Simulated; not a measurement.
**AsH− (doublet): from Hartree-Fock to the top rungs at distance As1–H2 = 2.861 Å, aug-cc-pVDZ**

How much of the correlation energy of AsH− (doublet) does each wave-function method recover here?

Method: aug-cc-pVDZ, core rule «outside noble gas», up to 14 orbitals frozen; program: unnamed code, Gaussian basis.

The runs, in order: UHF; CCSD(T) on ROHF; CCSD(T) on UHF; BCCD(T) on ROHF; CISD as a restricted active space (open shells left free, so some higher excitations enter); CCSDT(Q) on ROHF; CCSDT(Q) on UHF; CCSDTQ on ROHF; CCSDTQ on UHF; CASSCF and MRCISD+Q, 3 electrons in 3 orbitals; CASSCF and NEVPT2, 3 electrons in 3 orbitals; CASSCF and MRCISD+Q, 7 electrons in 5 orbitals; CASSCF and NEVPT2, 7 electrons in 5 orbitals; Full CI.

1 further run of the same task is left out (for a known fault of the program). Runs told in other sessions of the task aren't counted.

## 1. The geometry

The geometry derives from a PBE0/def2-TZVPD stationary point (not a proven minimum). One bond is set to the value named and the two fragments are kept rigid. No spin-orbit coupling is included. The filled d shell of As may be among the frozen orbitals whatever the setting's name suggests.

2 atoms, charge -1, spin multiplicity 2.

Atoms are counted from 1 here; the program's logs count them from 0.

No contacts short enough for the rule that draws bonds.

In the tables R marks a restricted open-shell determinant and U an unrestricted one; 'pair' is the active space of 3 electrons in 3 orbitals; 'valence' is the active space of 7 electrons in 5 orbitals; energies count from the table's Hartree-Fock row.

## 2. UHF

File in.yaml:

```yaml
crystal:
  periodic: [false, false, false]
  atoms:
    - {symbol: As, position_ang: [0.000000, 0.000000, 0.000000]}
    - {symbol: H, position_ang: [0.000000, 0.000000, 2.861000]}
basis:
  gaussian: {orbitals: aug-cc-pVDZ}
total_charge: -1
magnetization: {spin_polarized: true, initial_magnetization: 1}
hamiltonian: {xc: hf}
output: {orbitals: {seedname: orbitals}}
```

The run is started by

```bash
> dft run in.yaml --threads 1 --pin off --events-out ev --progress --plain --max-ram 4096MiB --backend cpu
```

What it wrote:

```text
Functional definition: HF
  name "HF"
  cite "Fock, Z. Phys. 61, 126 (1930) doi:10.1007/BF01340294"
  parent pbe
  exchange = exact_x
  correlation = 0
509 factors; integrals over basis functions are off by at most 7.4e-4 eV
mean field evaluation 1: about -60805.6840 eV, gradient 1.1e1 eV
mean field evaluation 2: about -60805.6840 eV, gradient 1.1e1 eV
mean field evaluation 4: about -60807.3207 eV, gradient 1.4e0 eV
mean field evaluation 8: about -60807.3511 eV, gradient 3.4e-1 eV
mean field evaluation 16: about -60808.2915 eV, gradient 2.5e-5 eV
mean field evaluation 32: about -60808.1056 eV, gradient 2.6e0 eV
mean field evaluation 64: about -60805.4401 eV, gradient 1.2e0 eV
mean field evaluation 96: about -60807.4166 eV, gradient 2.0e0 eV
mean field evaluation 128: about -60808.0370 eV, gradient 7.7e-1 eV
mean field evaluation 160: about -60807.3211 eV, gradient 1.4e0 eV
mean field evaluation 192: about -60808.2013 eV, gradient 9.7e-1 eV
mean field evaluation 224: about -60796.4161 eV, gradient 1.1e1 eV
mean field -60808.29149068 eV, -2234.6634949420 hartree, gradient 6.6e-6 eV, S^2 1.624525; 13 other end points of the search recorded, 0 dependent functions left out
reference -60808.29149068 eV, -2234.6634949420 hartree; 18, 17 occupied and 27, 28 virtual orbitals, 509 factors
Total energy: -60808.29149068 eV, -2234.6634949420 hartree
```

Run time: 3.4 s. Hardware: 1 thread of AMD EPYC 7R13, shared host; peak memory 0.33 GiB.

From the report: ⟨S²⟩ of the determinant 1.625 (pure doublet: 0.75). The determinant of HF (⟨S²⟩ 1.62) is far from a pure spin state, so its energy mixes those of several spin states; that is harmless only where they are near-degenerate.

## 3. CCSD(T) on ROHF

in.yaml: that of step 2 with these lines changed.

```diff
@@ -8,4 +8,3 @@
 total_charge: -1
-magnetization: {spin_polarized: true, initial_magnetization: 1}
-hamiltonian: {xc: hf}
-output: {orbitals: {seedname: orbitals}}
+magnetization: {spin_polarized: false, initial_magnetization: 1}
+correlation: {method: ccsd_t, electrons: outside_noble_gas}
```

Same command.

What it wrote, shortened:

```text
Functional definition: HF
  name "HF"
  cite "Fock, Z. Phys. 61, 126 (1930) doi:10.1007/BF01340294"
  parent pbe
[...]
509 factors; integrals over basis functions are off by at most 7.4e-4 eV
[...]
mean field -60807.26301879 eV, -2234.6256992973 hartree, gradient 1.9e-6 eV, S^2 0.750000; 14 other end points of the search recorded, 0 dependent functions left out
[...]
determinant -60807.26301879 eV, -2234.6256992973 hartree, with singles and doubles -60811.20510781 eV, -2234.7705683967 hartree
determinant -60806.47921142 eV, -2234.5968949079 hartree, with singles and doubles -60809.60394464 eV, -2234.7117267355 hartree
determinant -60806.47779981 eV, -2234.5968430319 hartree, with singles and doubles -60809.65080379 eV, -2234.7134487777 hartree
determinant -60806.42365707 eV, -2234.5948533229 hartree, with singles and doubles -60809.94722324 eV, -2234.7243419915 hartree
determinant -60806.33221416 eV, -2234.5914928580 hartree, with singles and doubles -60810.03280465 eV, -2234.7274870501 hartree
determinant -60805.03818848 eV, -2234.5439382914 hartree, with singles and doubles -60808.56632041 eV, -2234.6735947484 hartree
determinant -60803.93028764 eV, -2234.5032236865 hartree, with singles and doubles -60808.04360209 eV, -2234.6543852044 hartree
unrestricted determinant -60808.29149068 eV, -2234.6634949420 hartree, S^2 1.6245
14 core orbitals not correlated: weight in the atoms' cores, before any rotation towards them, 1.000 or more for the frozen orbitals, at most 0.000 for the correlated occupied ones
reference -60807.26301879 eV, -2234.6256992973 hartree; 4, 3 occupied and 27, 28 virtual orbitals, 509 factors
second order -2.90074422 eV of doubles, -0.05981350 eV of singles
cycle   1  -3.94193533 eV  change    1.5e-4 eV  update   6.3e-3
[...]
cycle  13  -3.95047170 eV  change    3.0e-6 eV  update   2.5e-6
perturbative correction -0.23267256 eV, -0.0085505587 hartree
Total energy: -60811.44616304 eV, -2234.7794270132 hartree
```

Run time: 9 s. Hardware: 1 thread of AMD EPYC 7R13, shared host; peak memory 0.33 GiB.

From the report: correlation -4.1831 eV; T1 0.084; largest double amplitude 0.16.

## 4. CCSD(T) on UHF

in.yaml: that of step 3 with these lines changed.

```diff
@@ -8,3 +8,3 @@
 total_charge: -1
-magnetization: {spin_polarized: false, initial_magnetization: 1}
+magnetization: {spin_polarized: true, initial_magnetization: 1}
 correlation: {method: ccsd_t, electrons: outside_noble_gas}
```

The command is unchanged.

What it wrote, shortened:

```text
Functional definition: HF
  name "HF"
  cite "Fock, Z. Phys. 61, 126 (1930) doi:10.1007/BF01340294"
  parent pbe
[...]
509 factors; integrals over basis functions are off by at most 7.4e-4 eV
[...]
mean field -60808.29149068 eV, -2234.6634949420 hartree, gradient 3.0e-6 eV, S^2 1.624525; 28 other end points of the search recorded, 0 dependent functions left out
determinant -60808.29149068 eV, -2234.6634949420 hartree, with singles and doubles -60811.19592069 eV, -2234.7702307761 hartree
determinant -60808.12775270 eV, -2234.6574776824 hartree, with singles and doubles -60811.04021389 eV, -2234.7645086570 hartree
determinant -60807.94164675 eV, -2234.6506384150 hartree, with singles and doubles -60810.95731589 eV, -2234.7614622118 hartree
determinant -60807.83991962 eV, -2234.6469000119 hartree, with singles and doubles -60810.86041757 eV, -2234.7579012641 hartree
[...]
determinant -60807.94164675 eV, -2234.6506384150 hartree, with singles and doubles -60811.10054728 eV, -2234.7667258680 hartree
determinant -60807.83991962 eV, -2234.6469000119 hartree, with singles and doubles -60810.88890095 eV, -2234.7589480089 hartree
determinant -60807.35030579 eV, -2234.6289070352 hartree, with singles and doubles -60811.19499129 eV, -2234.7701966214 hartree
determinant -60807.35030579 eV, -2234.6289070352 hartree, with singles and doubles -60811.21053682 eV, -2234.7707679091 hartree
14 core orbitals not correlated: weight in the atoms' cores, before any rotation towards them, 1.000 or more for the frozen orbitals, at most 0.000 for the correlated occupied ones
reference -60808.29149068 eV, -2234.6634949420 hartree; 4, 3 occupied and 27, 28 virtual orbitals, 509 factors
second order -2.26341890 eV of doubles, -0.00000000 eV of singles
cycle   1  -2.96047929 eV  change    1.3e-6 eV  update   2.3e-6
perturbative correction -0.14674221 eV, -0.0053926768 hartree
Total energy: -60811.39871218 eV, -2234.7776832262 hartree
```

It took 12 s on 1 thread of AMD EPYC 7R13, shared host; peak memory 0.33 GiB.

From the report: ⟨S²⟩ of the determinant 1.625 (pure doublet: 0.75); correlation -3.1072 eV; T1 0.074; largest double amplitude 0.12. The determinant of CCSD(T) (⟨S²⟩ 1.62) is far from a pure spin state, so its energy mixes those of several spin states; high orders of coupled cluster remove much of that, low ones don't.

## 5. BCCD(T) on ROHF

in.yaml: that of step 4 with these lines changed.

```diff
@@ -8,3 +8,3 @@
 total_charge: -1
-magnetization: {spin_polarized: true, initial_magnetization: 1}
-correlation: {method: ccsd_t, electrons: outside_noble_gas}
+magnetization: {spin_polarized: false, initial_magnetization: 1}
+correlation: {method: bccd_t, electrons: outside_noble_gas}
```

Same command.

What it wrote, shortened:

```text
Functional definition: HF
  name "HF"
  cite "Fock, Z. Phys. 61, 126 (1930) doi:10.1007/BF01340294"
  parent pbe
[...]
509 factors; integrals over basis functions are off by at most 7.4e-4 eV
[...]
mean field -60807.26301879 eV, -2234.6256992973 hartree, gradient 1.9e-6 eV, S^2 0.750000; 14 other end points of the search recorded, 0 dependent functions left out
[...]
determinant -60807.26301879 eV, -2234.6256992973 hartree, with singles and doubles -60811.20510781 eV, -2234.7705683967 hartree
determinant -60806.47921142 eV, -2234.5968949079 hartree, with singles and doubles -60809.60394464 eV, -2234.7117267355 hartree
determinant -60806.47779981 eV, -2234.5968430319 hartree, with singles and doubles -60809.65080379 eV, -2234.7134487777 hartree
determinant -60806.42365707 eV, -2234.5948533229 hartree, with singles and doubles -60809.94722324 eV, -2234.7243419915 hartree
determinant -60806.33221416 eV, -2234.5914928580 hartree, with singles and doubles -60810.03280465 eV, -2234.7274870501 hartree
determinant -60805.03818848 eV, -2234.5439382914 hartree, with singles and doubles -60808.56632041 eV, -2234.6735947484 hartree
determinant -60803.93028764 eV, -2234.5032236865 hartree, with singles and doubles -60808.04360209 eV, -2234.6543852044 hartree
unrestricted determinant -60808.29149068 eV, -2234.6634949420 hartree, S^2 1.6245
14 core orbitals not correlated: weight in the atoms' cores, before any rotation towards them, 1.000 or more for the frozen orbitals, at most 0.000 for the correlated occupied ones
reference -60807.26301879 eV, -2234.6256992973 hartree; 4, 3 occupied and 27, 28 virtual orbitals, 509 factors
second order -2.90074422 eV of doubles, -0.05981350 eV of singles
cycle   1  -3.95322640 eV  change   -1.1e-2 eV  update   6.4e-2
[...]
cycle  18  -3.98735401 eV  change   -1.1e-7 eV  update   4.1e-6
perturbative correction -0.17328772 eV, -0.0063682062 hartree
Total energy: -60811.42366052 eV, -2234.7786000607 hartree
```

Wall time 9.5 s (1 thread of AMD EPYC 7R13, shared host); peak memory 0.33 GiB.

From the report: correlation -4.1606 eV; largest double amplitude 0.12.

## 6. CISD as a restricted active space (open shells left free, so some higher excitations enter)

in.yaml: that of step 5 with these lines changed.

```diff
@@ -9,2 +9,2 @@
 magnetization: {spin_polarized: false, initial_magnetization: 1}
-correlation: {method: bccd_t, electrons: outside_noble_gas}
+correlation: {active_space: {ras: {orbitals: [3, 1, 27], electrons: 7, max_holes: 2, max_particles: 2}, fixed_orbitals: true}}
```

The command is unchanged.

What it wrote, shortened:

```text
Functional definition: HF
  name "HF"
  cite "Fock, Z. Phys. 61, 126 (1930) doi:10.1007/BF01340294"
  parent pbe
[...]
509 factors; integrals over basis functions are off by at most 7.4e-4 eV
[...]
mean field -60807.26301879 eV, -2234.6256992973 hartree, gradient 1.9e-6 eV, S^2 0.750000; 12 other end points of the search recorded, 0 dependent functions left out
reference -60807.26301879 eV, -2234.6256992973 hartree; 18, 17 occupied and 27, 28 virtual orbitals, 509 factors
state -60810.89057665 eV, -2234.7590095899 hartree
Total energy: -60810.89057665 eV, -2234.7590095899 hartree
```

Wall time 2.3 s (1 thread of AMD EPYC 7R13, shared host); peak memory 0.33 GiB.

From the report: 4,910 determinants.

## 7. CCSDT(Q) on ROHF

in.yaml: that of step 6 with these lines changed.

```diff
@@ -9,2 +9,2 @@
 magnetization: {spin_polarized: false, initial_magnetization: 1}
-correlation: {active_space: {ras: {orbitals: [3, 1, 27], electrons: 7, max_holes: 2, max_particles: 2}, fixed_orbitals: true}}
+correlation: {method: ccsdt_q, electrons: outside_noble_gas}
```

Same command.

What it wrote, shortened:

```text
Functional definition: HF
  name "HF"
  cite "Fock, Z. Phys. 61, 126 (1930) doi:10.1007/BF01340294"
  parent pbe
[...]
772 factors; integrals over basis functions are off by at most 1.3e-7 eV
[...]
mean field -60807.26302221 eV, -2234.6256994231 hartree, gradient 1.9e-6 eV, S^2 0.750000; 12 other end points of the search recorded, 0 dependent functions left out
[...]
determinant -60807.26302221 eV, -2234.6256994231 hartree, with singles and doubles -60811.20510770 eV, -2234.7705683926 hartree
determinant -60806.47921635 eV, -2234.5968950888 hartree, with singles and doubles -60809.60394781 eV, -2234.7117268522 hartree
determinant -60806.47780490 eV, -2234.5968432190 hartree, with singles and doubles -60809.65080421 eV, -2234.7134487928 hartree
determinant -60806.42366075 eV, -2234.5948534583 hartree, with singles and doubles -60809.94722431 eV, -2234.7243420307 hartree
determinant -60806.33221868 eV, -2234.5914930243 hartree, with singles and doubles -60810.03286448 eV, -2234.7274892491 hartree
determinant -60805.03819194 eV, -2234.5439384186 hartree, with singles and doubles -60808.56633545 eV, -2234.6735953013 hartree
unrestricted determinant -60808.29149351 eV, -2234.6634950460 hartree, S^2 1.6245
14 core orbitals not correlated: weight in the atoms' cores, before any rotation towards them, 1.000 or more for the frozen orbitals, at most 0.000 for the correlated occupied ones
reference -60807.26302221 eV, -2234.6256994231 hartree; 4, 3 occupied and 27, 28 virtual orbitals, 772 factors
second order -2.90074823 eV of doubles, -0.05981350 eV of singles
cycle   1  -3.49071833 eV  change   -5.3e-1 eV  update   1.2e-1
[...]
cycle  31  -4.22698018 eV  change   -8.1e-8 eV  update   2.2e-7
perturbative correction -0.02187238 eV, -0.0008037951 hartree
Total energy: -60811.51187477 eV, -2234.7818418746 hartree
```

It took 17 s on 1 thread of AMD EPYC 7R13, shared host; peak memory 0.33 GiB.

From the report: correlation -4.2489 eV; T1 0.087; largest double amplitude 0.19.

## 8. CCSDT(Q) on UHF

in.yaml: that of step 7 with these lines changed.

```diff
@@ -8,3 +8,3 @@
 total_charge: -1
-magnetization: {spin_polarized: false, initial_magnetization: 1}
+magnetization: {spin_polarized: true, initial_magnetization: 1}
 correlation: {method: ccsdt_q, electrons: outside_noble_gas}
```

The command is unchanged.

What it wrote, shortened:

```text
Functional definition: HF
  name "HF"
  cite "Fock, Z. Phys. 61, 126 (1930) doi:10.1007/BF01340294"
  parent pbe
[...]
772 factors; integrals over basis functions are off by at most 1.3e-7 eV
[...]
mean field -60808.29149351 eV, -2234.6634950460 hartree, gradient 3.1e-6 eV, S^2 1.624525; 28 other end points of the search recorded, 0 dependent functions left out
determinant -60808.29149351 eV, -2234.6634950460 hartree, with singles and doubles -60811.19591853 eV, -2234.7702306969 hartree
determinant -60808.12775516 eV, -2234.6574777728 hartree, with singles and doubles -60811.04021693 eV, -2234.7645087686 hartree
determinant -60807.94165156 eV, -2234.6506385917 hartree, with singles and doubles -60810.95731199 eV, -2234.7614620682 hartree
determinant -60807.83992410 eV, -2234.6469001765 hartree, with singles and doubles -60810.86042139 eV, -2234.7579014046 hartree
[...]
determinant -60807.83992410 eV, -2234.6469001765 hartree, with singles and doubles -60810.88890413 eV, -2234.7589481257 hartree
determinant -60807.35030934 eV, -2234.6289071657 hartree, with singles and doubles -60811.19499476 eV, -2234.7701967490 hartree
determinant -60807.35030934 eV, -2234.6289071657 hartree, with singles and doubles -60811.21053866 eV, -2234.7707679768 hartree
14 core orbitals not correlated: weight in the atoms' cores, before any rotation towards them, 1.000 or more for the frozen orbitals, at most 0.000 for the correlated occupied ones
reference -60808.29149351 eV, -2234.6634950460 hartree; 4, 3 occupied and 27, 28 virtual orbitals, 772 factors
second order -2.26341889 eV of doubles, -0.00000000 eV of singles
cycle   1  -2.64058165 eV  change   -3.8e-1 eV  update   7.0e-2
[...]
cycle  42  -3.20404367 eV  change   -2.1e-7 eV  update   1.0e-7
perturbative correction -0.01924022 eV, -0.0007070651 hartree
Total energy: -60811.51477740 eV, -2234.7819485443 hartree
```

Run time: 22 s. Hardware: 1 thread of AMD EPYC 7R13, shared host; peak memory 0.33 GiB.

From the report: ⟨S²⟩ of the determinant 1.625 (pure doublet: 0.75); correlation -3.2233 eV; T1 0.109; largest double amplitude 0.20. The determinant of CCSDT(Q) (⟨S²⟩ 1.62) is far from a pure spin state, so its energy mixes those of several spin states; high orders of coupled cluster remove much of that, low ones don't.

## 9. CCSDTQ on ROHF

in.yaml: that of step 8 with these lines changed.

```diff
@@ -8,3 +8,3 @@
 total_charge: -1
-magnetization: {spin_polarized: true, initial_magnetization: 1}
-correlation: {method: ccsdt_q, electrons: outside_noble_gas}
+magnetization: {spin_polarized: false, initial_magnetization: 1}
+correlation: {method: ccsdtq, electrons: outside_noble_gas}
```

The run is started by

```bash
> dft run in.yaml --threads 2 --pin off --events-out ev --progress --plain --max-ram 24576MiB --backend cuda --devices 0, --max-vram 18GiB
```

What it wrote, shortened:

```text
Functional definition: HF
  name "HF"
  cite "Fock, Z. Phys. 61, 126 (1930) doi:10.1007/BF01340294"
  parent pbe
[...]
772 factors; integrals over basis functions are off by at most 1.3e-7 eV
[...]
mean field -60807.26302221 eV, -2234.6256994231 hartree, gradient 1.9e-6 eV, S^2 0.750000; 13 other end points of the search recorded, 0 dependent functions left out
[...]
determinant -60807.26302221 eV, -2234.6256994231 hartree, with singles and doubles -60811.20510736 eV, -2234.7705683803 hartree
determinant -60806.47921635 eV, -2234.5968950888 hartree, with singles and doubles -60809.60394670 eV, -2234.7117268114 hartree
determinant -60806.47780490 eV, -2234.5968432190 hartree, with singles and doubles -60809.65080272 eV, -2234.7134487384 hartree
determinant -60806.42366075 eV, -2234.5948534583 hartree, with singles and doubles -60809.94722324 eV, -2234.7243419914 hartree
determinant -60806.33221868 eV, -2234.5914930243 hartree, with singles and doubles -60810.03283894 eV, -2234.7274883103 hartree
determinant -60805.03819194 eV, -2234.5439384186 hartree, with singles and doubles -60808.56631545 eV, -2234.6735945660 hartree
unrestricted determinant -60808.29149351 eV, -2234.6634950460 hartree, S^2 1.6245
14 core orbitals not correlated: weight in the atoms' cores, before any rotation towards them, 1.000 or more for the frozen orbitals, at most 0.000 for the correlated occupied ones
reference -60807.26302221 eV, -2234.6256994231 hartree; 4, 3 occupied and 27, 28 virtual orbitals, 772 factors
second order -2.90074823 eV of doubles, -0.05981350 eV of singles
cycle   1  -3.49072003 eV  change   -5.3e-1 eV  update   1.2e-1
[...]
cycle  33  -4.25149904 eV  change   -1.8e-7 eV  update   4.0e-7
Total energy: -60811.51452126 eV, -2234.7819391312 hartree
```

Wall time 17 s (1 × H100 (card shared with other runs) with 2 threads of AMD EPYC 7R13, shared host); peak host memory 0.85 GiB.

From the report: correlation -4.2515 eV; T1 0.087; largest double amplitude 0.20.

## 10. CCSDTQ on UHF

in.yaml: that of step 9 with these lines changed.

```diff
@@ -8,3 +8,3 @@
 total_charge: -1
-magnetization: {spin_polarized: false, initial_magnetization: 1}
+magnetization: {spin_polarized: true, initial_magnetization: 1}
 correlation: {method: ccsdtq, electrons: outside_noble_gas}
```

Launched as before.

What it wrote, shortened:

```text
Functional definition: HF
  name "HF"
  cite "Fock, Z. Phys. 61, 126 (1930) doi:10.1007/BF01340294"
  parent pbe
[...]
772 factors; integrals over basis functions are off by at most 1.3e-7 eV
[...]
mean field -60808.29149351 eV, -2234.6634950460 hartree, gradient 3.1e-6 eV, S^2 1.624525; 28 other end points of the search recorded, 0 dependent functions left out
determinant -60808.29149351 eV, -2234.6634950460 hartree, with singles and doubles -60811.19591713 eV, -2234.7702306455 hartree
determinant -60808.12775516 eV, -2234.6574777728 hartree, with singles and doubles -60811.04021500 eV, -2234.7645086978 hartree
determinant -60807.94165156 eV, -2234.6506385914 hartree, with singles and doubles -60810.95731113 eV, -2234.7614620367 hartree
determinant -60807.83992410 eV, -2234.6469001765 hartree, with singles and doubles -60810.86041871 eV, -2234.7579013061 hartree
[...]
determinant -60807.94165156 eV, -2234.6506385914 hartree, with singles and doubles -60811.10054074 eV, -2234.7667256278 hartree
determinant -60807.83992410 eV, -2234.6469001765 hartree, with singles and doubles -60810.88890094 eV, -2234.7589480087 hartree
determinant -60807.35030934 eV, -2234.6289071657 hartree, with singles and doubles -60811.19499408 eV, -2234.7701967241 hartree
determinant -60807.35030934 eV, -2234.6289071657 hartree, with singles and doubles -60811.21053733 eV, -2234.7707679281 hartree
14 core orbitals not correlated: weight in the atoms' cores, before any rotation towards them, 1.000 or more for the frozen orbitals, at most 0.000 for the correlated occupied ones
reference -60808.29149351 eV, -2234.6634950460 hartree; 4, 3 occupied and 27, 28 virtual orbitals, 772 factors
second order -2.26341889 eV of doubles, -0.00000000 eV of singles
cycle   1  -2.64058244 eV  change   -3.8e-1 eV  update   7.0e-2
[...]
cycle  48  -3.22360835 eV  change   -1.1e-7 eV  update   1.9e-7
Total energy: -60811.51510186 eV, -2234.7819604678 hartree
```

Run time: 70 s. Hardware: 1 × H100 (card shared with other runs) with 2 threads of AMD EPYC 7R13, shared host; peak host memory 0.85 GiB.

From the report: ⟨S²⟩ of the determinant 1.625 (pure doublet: 0.75); correlation -3.2236 eV; T1 0.113; largest double amplitude 0.20. The determinant of CCSDTQ (⟨S²⟩ 1.62) is far from a pure spin state, so its energy mixes those of several spin states; high orders of coupled cluster remove much of that, low ones don't.

(Part 1 of 2 ends here.)
